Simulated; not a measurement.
**ZnS: freezing in a mode**

The task, for ZnS: freeze in mode 4 at growing amplitude.

Computed with an electronic-structure code (DFT r2SCAN, scalar-relativistic, plane waves, PAW, unless a step's input says otherwise).

2 further runs of the same task are left out: 2 set aside as unsound or not needed.

**1. The system as given**

The structure is hexagonal, space group P6_3mc (No. 186). Conventional cell: a = 3.807 Å, b = 3.807 Å, c = 6.246 Å, α = 90.00°, β = 90.00°, γ = 120.00°. Zn (site symmetry 3m) is surrounded by 4 S at 2.33 to 2.34 Å. S (site symmetry 3m) has 4 Zn at 2.33 to 2.34 Å as nearest neighbours.

As a file:

```
Zn S
1.0
    -3.80672    0.00000    0.00000
     0.00000    0.00000   -6.24574
     0.00000   -6.59344    0.00000
Zn S
4 4
Direct
  0.50000 0.99461 0.16667
  0.00000 0.99461 0.66667
  0.00000 0.49461 0.33333
  0.50000 0.49461 0.83333
  0.50000 0.62039 0.16667
  0.00000 0.62039 0.66667
  0.00000 0.12039 0.33333
  0.50000 0.12039 0.83333
```

It is built from the cell relaxed beforehand with the same method (19.60 Å³/atom).

**2. Zero of energy**

The cell is repeated 2 times, 8 atoms in all. Reference values: F = -16933.7797 eV; pressure -0.03 GPa; largest force 0.001 eV/Å; gap on the mesh 2.78 eV. It was computed beforehand with the settings of the runs below.

**3. The scan: freezing in a mode**

Mode 4 of the phonon run on this cell, counted from the lowest, is frozen in: each atom moves by x times its row below, so x is the largest displacement.

```
atom     ux      uy     uz
 Zn1  0.000   1.000  0.000
 Zn2  0.000   1.000  0.000
 Zn3  0.000  -1.000  0.000
 Zn4  0.000  -1.000  0.000
  S5  0.000  -0.817  0.000
  S6  0.000  -0.817  0.000
  S7  0.000   0.817  0.000
  S8  0.000   0.817  0.000
```

**4. At x = -0.300 Å**

Contents of input.yaml:

```yaml
crystal:
  lattice:
    - [-3.8067217533, 0.0, 0.0]
    - [0.0, 0.0, -6.2457351331]
    - [0.0, -6.593435487, 0.0]
  atoms:
    - { symbol: Zn, position: [0.5, 0.9946115563, 0.2121664673] }
    - { symbol: Zn, position: [0.0, 0.9946115563, 0.7121664673] }
    - { symbol: Zn, position: [0.0, 0.4946115563, 0.2878335327] }
    - { symbol: Zn, position: [0.5, 0.4946115563, 0.7878335327] }
    - { symbol: S, position: [0.5, 0.6203888314, 0.1294791214] }
    - { symbol: S, position: [0.0, 0.6203888314, 0.6294791214] }
    - { symbol: S, position: [0.0, 0.1203888314, 0.3705208786] }
    - { symbol: S, position: [0.5, 0.1203888314, 0.8705208786] }
basis:
  ecutwfc: 500
kpoints:
  mp_grid: { grid: [6, 4, 4] }
hamiltonian:
  xc: r2scan
scf:
  occupations: { method: gaussian, width: 0.05 }
output:
  forces: true
  stress: true
  eigenvalues: true
```

Launch:

```console
$ dft run input.yaml --threads 2 --pin off --max-ram 5120MiB --backend cpu --events-out ev --progress --plain --runs-dir out
```

Output, shortened:

```text
Warning: RAYON_NUM_THREADS=2 ignored (pool sized by the plan → 2); use --threads N
[...]
Pseudopotentials: kind: paw
Pseudopotential: Zn, paw, valence charge 12, recommended cutoff 500 eV (meta_gga), Zn.paw
Pseudopotential: S, paw, valence charge 6, recommended cutoff 500 eV (meta_gga), S.paw
Functional definition: r2SCAN
[...]
Crystal: 8 atoms, lattice volume = 156.764 Å³
Basis set: ecut = 500 eV, 3959 PW (Γ), exchange–correlation on 120×192×200 points (64 copies of the dense FFT grid, shifted against one another)
Bands: 44, of which v1, the nominal top of the filled ones, is band 36 counted from 1 (35 counted from 0)
Symmetry: 8 space group operations
Space group: Cmc21 (ITA 36), of the structure as read, at distance tolerance 5.4e-5 Å
k-points: 36 of 96 (time reversal used)
[...]
SCF iter   1: F=—  HF=-16933.472317 eV  |F-HF|=—  |Δ(HF+E_count)|=         —  Δρ=1.54e-2  dr2=1.82e-1  dr2_τ=2.60e-2  ethr=1.77e-3  ⟨swp⟩=8.7  Hψ=7487  notcnv=0
[...]
SCF iter   7: F=-16933.464961 eV  HF=-16933.464961 eV  |F-HF|=2.27e-8  |Δ(HF+E_count)|=   8.42e-7  Δρ=5.90e-6  dr2=5.57e-8  dr2_τ=1.38e-9  ethr=1.39e-10  ⟨swp⟩=8.0  Hψ=8233  notcnv=0
[...]
SCF converged after 7 iterations
Free energy (F): -16933.464961 eV
[...]
E sigma→0 (E₀):  -16933.464961 eV
Fermi energy:    6.946207 eV
[...]
--- Forces (eV/Å), atoms counted from 1 ---
  atom   1  Zn     0.00000000     0.35793953     0.18764050
  atom   2  Zn    -0.00000000     0.35793953     0.18764050
  atom   3  Zn    -0.00000000    -0.35793953     0.18764050
  atom   4  Zn    -0.00000000    -0.35793953     0.18764050
  atom   5  S      0.00000000    -0.24307660    -0.18766405
  atom   6  S      0.00000000    -0.24307660    -0.18766405
  atom   7  S     -0.00000000     0.24307660    -0.18766405
  atom   8  S     -0.00000000     0.24307660    -0.18766405
[...]
--- Stress (GPa, compression-positive) ---
       -0.500128       0.000000       0.000000
        0.000000      -0.122445       0.000000
        0.000000       0.000000      -1.550233
  P = ⅓ Tr σ = -0.7243 GPa (-7.243 kbar)
--- Band table (eV; the first three rows and the last of 36) ---
[...]
```

Run time: 21 s. Hardware: 2 threads of Oxide Virtual Turin-like (Zen 5), shared host; peak memory 0.77 GiB.

**5. At x = 0.225 Å**

Contents of input.yaml:

```yaml
crystal:
  lattice:
    - [-3.8067217533, 0.0, 0.0]
    - [0.0, 0.0, -6.2457351331]
    - [0.0, -6.593435487, 0.0]
  atoms:
    - { symbol: Zn, position: [0.5, 0.9946122091, 0.1325418162] }
    - { symbol: Zn, position: [0.0, 0.9946122091, 0.6325418162] }
    - { symbol: Zn, position: [0.0, 0.4946122091, 0.3674581838] }
    - { symbol: Zn, position: [0.5, 0.4946122091, 0.8674581838] }
    - { symbol: S, position: [0.5, 0.6203875001, 0.1945573257] }
    - { symbol: S, position: [0.0, 0.6203875001, 0.6945573257] }
    - { symbol: S, position: [0.0, 0.1203875001, 0.3054426743] }
    - { symbol: S, position: [0.5, 0.1203875001, 0.8054426743] }
basis:
  ecutwfc: 500
kpoints:
  mp_grid: { grid: [6, 4, 4] }
hamiltonian:
  xc: r2scan
scf:
  occupations: { method: gaussian, width: 0.05 }
output:
  forces: true
  stress: true
  eigenvalues: true
```

Launch:

```console
$ dft run input.yaml --threads 2 --pin off --max-ram 5120MiB --backend cpu --events-out ev --progress --plain --runs-dir out
```

Output, shortened:

```text
Warning: RAYON_NUM_THREADS=2 ignored (pool sized by the plan → 2); use --threads N
[...]
Pseudopotentials: kind: paw
Pseudopotential: Zn, paw, valence charge 12, recommended cutoff 500 eV (meta_gga), Zn.paw
Pseudopotential: S, paw, valence charge 6, recommended cutoff 500 eV (meta_gga), S.paw
Functional definition: r2SCAN
[...]
Crystal: 8 atoms, lattice volume = 156.764 Å³
Basis set: ecut = 500 eV, 3959 PW (Γ), exchange–correlation on 120×192×200 points (64 copies of the dense FFT grid, shifted against one another)
Bands: 44, of which v1, the nominal top of the filled ones, is band 36 counted from 1 (35 counted from 0)
Symmetry: 8 space group operations
Space group: Cmc21 (ITA 36), of the structure as read, at distance tolerance 5.4e-5 Å
k-points: 36 of 96 (time reversal used)
[...]
SCF converged after 7 iterations
Free energy (F): -16933.599500 eV
[...]
E sigma→0 (E₀):  -16933.599500 eV
Fermi energy:    7.003890 eV
[...]
--- Forces (eV/Å), atoms counted from 1 ---
  atom   1  Zn    -0.00000000    -0.33901418     0.11044429
  atom   2  Zn     0.00000000    -0.33901418     0.11044429
  atom   3  Zn    -0.00000000     0.33901418     0.11044429
  atom   4  Zn     0.00000000     0.33901418     0.11044429
  atom   5  S     -0.00000000     0.10135487    -0.11046958
  atom   6  S     -0.00000000     0.10135487    -0.11046958
  atom   7  S      0.00000000    -0.10135487    -0.11046958
  atom   8  S      0.00000000    -0.10135487    -0.11046958
[...]
--- Stress (GPa, compression-positive) ---
        0.433162       0.000000      -0.000000
        0.000000      -0.815786       0.000000
       -0.000000       0.000000      -0.993375
  P = ⅓ Tr σ = -0.4587 GPa (-4.587 kbar)
--- Band table (eV; the first three rows and the last of 36) ---
[...]
```

It took 25 s on 2 threads of Oxide Virtual Turin-like (Zen 5), shared host; peak memory 0.78 GiB.

**6. Point x = -0.150 Å**

Contents of input.yaml:

```yaml
crystal:
  lattice:
    - [-3.8067217533, 0.0, 0.0]
    - [0.0, 0.0, -6.2457351331]
    - [0.0, -6.593435487, 0.0]
  atoms:
    - { symbol: Zn, position: [0.5, 0.9946117428, 0.189416567] }
    - { symbol: Zn, position: [0.0, 0.9946117428, 0.689416567] }
    - { symbol: Zn, position: [0.0, 0.4946117428, 0.310583433] }
    - { symbol: Zn, position: [0.5, 0.4946117428, 0.810583433] }
    - { symbol: S, position: [0.5, 0.6203884511, 0.148072894] }
    - { symbol: S, position: [0.0, 0.6203884511, 0.648072894] }
    - { symbol: S, position: [0.0, 0.1203884511, 0.351927106] }
    - { symbol: S, position: [0.5, 0.1203884511, 0.851927106] }
basis:
  ecutwfc: 500
kpoints:
  mp_grid: { grid: [6, 4, 4] }
hamiltonian:
  xc: r2scan
scf:
  occupations: { method: gaussian, width: 0.05 }
output:
  forces: true
  stress: true
  eigenvalues: true
```

Launch:

```console
$ dft run input.yaml --threads 2 --pin off --max-ram 5120MiB --backend cpu --events-out ev --progress --plain --runs-dir out
```

Output, shortened:

```text
[...]
SCF converged after 7 iterations
Free energy (F): -16933.704733 eV
[...]
E sigma→0 (E₀):  -16933.704733 eV
Fermi energy:    6.998805 eV
[...]
--- Forces (eV/Å), atoms counted from 1 ---
  atom   1  Zn     0.00000000     0.17765635     0.05521106
  atom   2  Zn     0.00000000     0.17765635     0.05521106
  atom   3  Zn     0.00000000    -0.17765635     0.05521106
  atom   4  Zn     0.00000000    -0.17765635     0.05521106
  atom   5  S      0.00000000    -0.09296129    -0.05523561
  atom   6  S     -0.00000000    -0.09296129    -0.05523561
  atom   7  S      0.00000000     0.09296129    -0.05523561
  atom   8  S      0.00000000     0.09296129    -0.05523561
[...]
--- Stress (GPa, compression-positive) ---
       -0.289334       0.000000      -0.000000
        0.000000       0.101286       0.000000
       -0.000000       0.000000      -0.511137
  P = ⅓ Tr σ = -0.2331 GPa (-2.331 kbar)
--- Band table (eV; the first three rows and the last of 36) ---
[...]
```

It took 23 s on 2 threads of Oxide Virtual Turin-like (Zen 5), shared host; peak memory 0.77 GiB.

**7. x = 0.075 Å**

Contents of input.yaml:

```yaml
crystal:
  lattice:
    - [-3.8067217533, 0.0, 0.0]
    - [0.0, 0.0, -6.2457351331]
    - [0.0, -6.593435487, 0.0]
  atoms:
    - { symbol: Zn, position: [0.5, 0.9946120226, 0.1552917165] }
    - { symbol: Zn, position: [0.0, 0.9946120226, 0.6552917165] }
    - { symbol: Zn, position: [0.0, 0.4946120226, 0.3447082835] }
    - { symbol: Zn, position: [0.5, 0.4946120226, 0.8447082835] }
    - { symbol: S, position: [0.5, 0.6203878805, 0.175963553] }
    - { symbol: S, position: [0.0, 0.6203878805, 0.675963553] }
    - { symbol: S, position: [0.0, 0.1203878805, 0.324036447] }
    - { symbol: S, position: [0.5, 0.1203878805, 0.824036447] }
basis:
  ecutwfc: 500
kpoints:
  mp_grid: { grid: [6, 4, 4] }
hamiltonian:
  xc: r2scan
scf:
  occupations: { method: gaussian, width: 0.05 }
output:
  forces: true
  stress: true
  eigenvalues: true
```

Launch:

```console
$ dft run input.yaml --threads 2 --pin off --max-ram 5120MiB --backend cpu --events-out ev --progress --plain --runs-dir out
```

Output, shortened:

```text
[...]
SCF converged after 7 iterations
Free energy (F): -16933.760890 eV
[...]
E sigma→0 (E₀):  -16933.760890 eV
Fermi energy:    7.014429 eV
[...]
--- Forces (eV/Å), atoms counted from 1 ---
  atom   1  Zn    -0.00000000    -0.09789736     0.01341112
  atom   2  Zn    -0.00000000    -0.09789736     0.01341112
  atom   3  Zn    -0.00000000     0.09789736     0.01341112
  atom   4  Zn    -0.00000000     0.09789736     0.01341112
  atom   5  S     -0.00000000     0.03557520    -0.01343899
  atom   6  S     -0.00000000     0.03557520    -0.01343899
  atom   7  S     -0.00000000    -0.03557520    -0.01343899
  atom   8  S     -0.00000000    -0.03557520    -0.01343899
[...]
--- Stress (GPa, compression-positive) ---
        0.126210       0.000000       0.000000
        0.000000      -0.226158       0.000000
        0.000000       0.000000      -0.154056
  P = ⅓ Tr σ = -0.0847 GPa (-0.847 kbar)
--- Band table (eV; the first three rows and the last of 36) ---
[...]
```

Run time: 19 s. Hardware: 2 threads of Oxide Virtual Turin-like (Zen 5), shared host; peak memory 0.77 GiB.

**8. At x = 0.300 Å**

Contents of input.yaml:

```yaml
crystal:
  lattice:
    - [-3.8067217533, 0.0, 0.0]
    - [0.0, 0.0, -6.2457351331]
    - [0.0, -6.593435487, 0.0]
  atoms:
    - { symbol: Zn, position: [0.5, 0.9946123023, 0.1211668661] }
    - { symbol: Zn, position: [0.0, 0.9946123023, 0.6211668661] }
    - { symbol: Zn, position: [0.0, 0.4946123023, 0.3788331339] }
    - { symbol: Zn, position: [0.5, 0.4946123023, 0.8788331339] }
    - { symbol: S, position: [0.5, 0.62038731, 0.203854212] }
    - { symbol: S, position: [0.0, 0.62038731, 0.703854212] }
    - { symbol: S, position: [0.0, 0.12038731, 0.296145788] }
    - { symbol: S, position: [0.5, 0.12038731, 0.796145788] }
basis:
  ecutwfc: 500
kpoints:
  mp_grid: { grid: [6, 4, 4] }
hamiltonian:
  xc: r2scan
scf:
  occupations: { method: gaussian, width: 0.05 }
output:
  forces: true
  stress: true
  eigenvalues: true
  write_density: true
  write_potential: true
  elf: true
  volumetric_format: npy
```

Launch:

```console
$ dft run input.yaml --threads 2 --pin off --max-ram 5120MiB --backend cpu --events-out ev --progress --plain --runs-dir out
```

Output, shortened:

```text
[...]
SCF converged after 7 iterations
Free energy (F): -16933.447710 eV
[...]
E sigma→0 (E₀):  -16933.447710 eV
Fermi energy:    6.984431 eV
[...]
--- Forces (eV/Å), atoms counted from 1 ---
  atom   1  Zn    -0.00000000    -0.48557258     0.17318919
  atom   2  Zn    -0.00000000    -0.48557258     0.17318919
  atom   3  Zn     0.00000000     0.48557258     0.17318919
  atom   4  Zn     0.00000000     0.48557258     0.17318919
  atom   5  S     -0.00000000     0.13021908    -0.17321217
  atom   6  S     -0.00000000     0.13021908    -0.17321217
  atom   7  S     -0.00000000    -0.13021908    -0.17321217
  atom   8  S     -0.00000000    -0.13021908    -0.17321217
[...]
--- Stress (GPa, compression-positive) ---
        0.565322       0.000000       0.000000
        0.000000      -1.244127       0.000000
       -0.000000       0.000000      -1.506893
  P = ⅓ Tr σ = -0.7286 GPa (-7.286 kbar)
--- Band table (eV; the first three rows and the last of 36) ---
[...]
```

It took 25 s on 2 threads of Oxide Virtual Turin-like (Zen 5), shared host; peak memory 0.77 GiB.

Density in a lattice plane of the grid's cell (edges 6.25 and 6.59 Å, at 0.000 of the third edge), which holds Zn and S.

Ten even steps from '0' (0.01 e/Å³) to '9' (36.17 e/Å³):
```
0000000000000000000000
0000000000000000000000
0000000000000000000000
0000000000000000000000
0000000000000000000000
1000000000000000000000
8300000000000000000004
9300000000000000000005
1000000000000000000001
0000000000000000000000
0000000000110000000000
0000000000593000000000
0000000000483000000000
0000000000010000000000
0000000000000000000000
0000000000000000000000
0000000000000000000000
0000000000000000000000
0000000000000000000000
0000000000000000000000
```
Columns run along the first of these edges and rows up along the second, over one cell in 22 and 20 even steps from the bottom left corner. Atoms in the plane (fractional): Zn at (0.99, 0.62), Zn at (0.49, 0.38), S at (0.62, 0.70), S at (0.12, 0.30).

ELF in the same plane.

Ten even steps from ' ' (0.00) to '@' (0.88):
```
                      ....::::....          
                  ..::==++******==::..      
                  ::++##%%@@@@%%%%**--..    
........        ..==##@@@@%%%%@@@@%%++::....
..........      ..++%%@@##--::**@@@@**::....
    ......      ::++%%@@++    ==@@@@**::..  
    ......      ::**%%@@%%==--##@@@@==..    
    ..::..      ..==##@@@@@@@@@@@@##--..    
    ........    ..::--++##%%@@%%##++::....  
..::--======::..........::--======::........
++##%%@@%%##++::....      ........    ..::--
@@@@@@@@@@@@##--..        ..::..      ..==##
@@%%==--##@@@@==..        ......      ::**%%
@@++    ==@@@@**::..      ......      ::++%%
@@##--::**@@@@**::..............      ..++%%
@@@@%%%%@@@@%%++::............        ..==##
##%%@@@@%%%%**--..                      ::++
==++******==::..                        ..::
....::::....                                
                                            
```
Columns run along the first of these edges and rows up along the second, over one cell in 22 and 20 even steps from the bottom left corner. Atoms in the plane (fractional): Zn at (0.99, 0.62), Zn at (0.49, 0.38), S at (0.62, 0.70), S at (0.12, 0.30).

Both are smooth fields of the valence electrons: close to the nuclei they are not physical.

Outside the cores ELF peaks at 0.90 on the S–Zn line, 0.9 Å from S.

**9. Point x = -0.225 Å**

Contents of input.yaml:

```yaml
crystal:
  lattice:
    - [-3.8067217533, 0.0, 0.0]
    - [0.0, 0.0, -6.2457351331]
    - [0.0, -6.593435487, 0.0]
  atoms:
    - { symbol: Zn, position: [0.5, 0.9946116495, 0.2007915172] }
    - { symbol: Zn, position: [0.0, 0.9946116495, 0.7007915172] }
    - { symbol: Zn, position: [0.0, 0.4946116495, 0.2992084828] }
    - { symbol: Zn, position: [0.5, 0.4946116495, 0.7992084828] }
    - { symbol: S, position: [0.5, 0.6203886413, 0.1387760077] }
    - { symbol: S, position: [0.0, 0.6203886413, 0.6387760077] }
    - { symbol: S, position: [0.0, 0.1203886413, 0.3612239923] }
    - { symbol: S, position: [0.5, 0.1203886413, 0.8612239923] }
basis:
  ecutwfc: 500
kpoints:
  mp_grid: { grid: [6, 4, 4] }
hamiltonian:
  xc: r2scan
scf:
  occupations: { method: gaussian, width: 0.05 }
output:
  forces: true
  stress: true
  eigenvalues: true
  write_density: true
  write_potential: true
  elf: true
  volumetric_format: npy
```

Launch:

```console
$ dft run input.yaml --threads 2 --pin off --max-ram 5120MiB --backend cpu --events-out ev --progress --plain --runs-dir out
```

Output, shortened:

```text
[...]
SCF converged after 7 iterations
Free energy (F): -16933.607566 eV
[...]
E sigma→0 (E₀):  -16933.607566 eV
Fermi energy:    6.971231 eV
[...]
--- Forces (eV/Å), atoms counted from 1 ---
  atom   1  Zn     0.00000000     0.26618015     0.11668041
  atom   2  Zn     0.00000000     0.26618015     0.11668041
  atom   3  Zn     0.00000000    -0.26618015     0.11668041
  atom   4  Zn     0.00000000    -0.26618015     0.11668041
  atom   5  S      0.00000000    -0.15986692    -0.11670243
  atom   6  S      0.00000000    -0.15986692    -0.11670243
  atom   7  S     -0.00000000     0.15986692    -0.11670243
  atom   8  S     -0.00000000     0.15986692    -0.11670243
[...]
--- Stress (GPa, compression-positive) ---
       -0.400927       0.000000      -0.000000
        0.000000       0.045537       0.000000
       -0.000000       0.000000      -1.015700
  P = ⅓ Tr σ = -0.4570 GPa (-4.570 kbar)
--- Band table (eV; the first three rows and the last of 36) ---
[...]
```

Wall time 24 s (2 threads of Oxide Virtual Turin-like (Zen 5), shared host); peak memory 0.76 GiB.

Density in a lattice plane of the grid's cell (edges 6.25 and 6.59 Å, at 0.000 of the third edge), which holds Zn and S.

Ten even steps from ' ' (0.01 e/Å³) to '@' (44.02 e/Å³):
```
                                            
                                            
                                            
                                            
--..                                      ::
@@--                                      ++
--..                                      ::
                                            
                                            
                                            
                                            
                                            
                    ::--..                  
                    ++@@--                  
                    ::--..                  
                                            
                                            
                                            
                                            
                                            
```
Columns run along the first of these edges and rows up along the second, over one cell in 22 and 20 even steps from the bottom left corner. Atoms in the plane (fractional): Zn at (0.99, 0.70), Zn at (0.49, 0.30), S at (0.62, 0.64), S at (0.12, 0.36).

ELF in the same plane.

Ten even steps from ' ' (0.00) to '@' (0.87):
```
                                            
......                  ........        ....
........            ::--==++++==--::......::
..........        ::++##%%%%%%####++::..::..
    ......      ..==##@@@@@@%%@@@@##--....  
      ::..      ..++%%@@%%++==##@@@@==..    
    ......      ..++%%@@++    ++@@@@++::    
......::::..    ..++%%@@##::::**@@@@**::....
::--++**##++::    --##@@@@@@@@@@@@%%++::....
##@@@@@@@@%%**::....==##@@@@@@@@%%**::....==
@@@@@@@@@@@@%%++::....::--++**##++::    --##
@@##::::**@@@@**::..........::::..    ..++%%
@@++    ++@@@@++::        ......      ..++%%
@@%%++==##@@@@==..          ::..      ..++%%
@@@@@@%%@@@@##--....      ......      ..==##
##%%%%%%####++::..::............        ::++
--==++++==--::......::........            ::
  ........        ..........                
                                            
                                            
```
Columns run along the first of these edges and rows up along the second, over one cell in 22 and 20 even steps from the bottom left corner. Atoms in the plane (fractional): Zn at (0.99, 0.70), Zn at (0.49, 0.30), S at (0.62, 0.64), S at (0.12, 0.36).

Both are smooth fields of the valence electrons: close to the nuclei they are not physical.

Outside the cores ELF peaks at 0.90 on the S–Zn line, 0.8 Å from S.

[end of part 1 of 2]
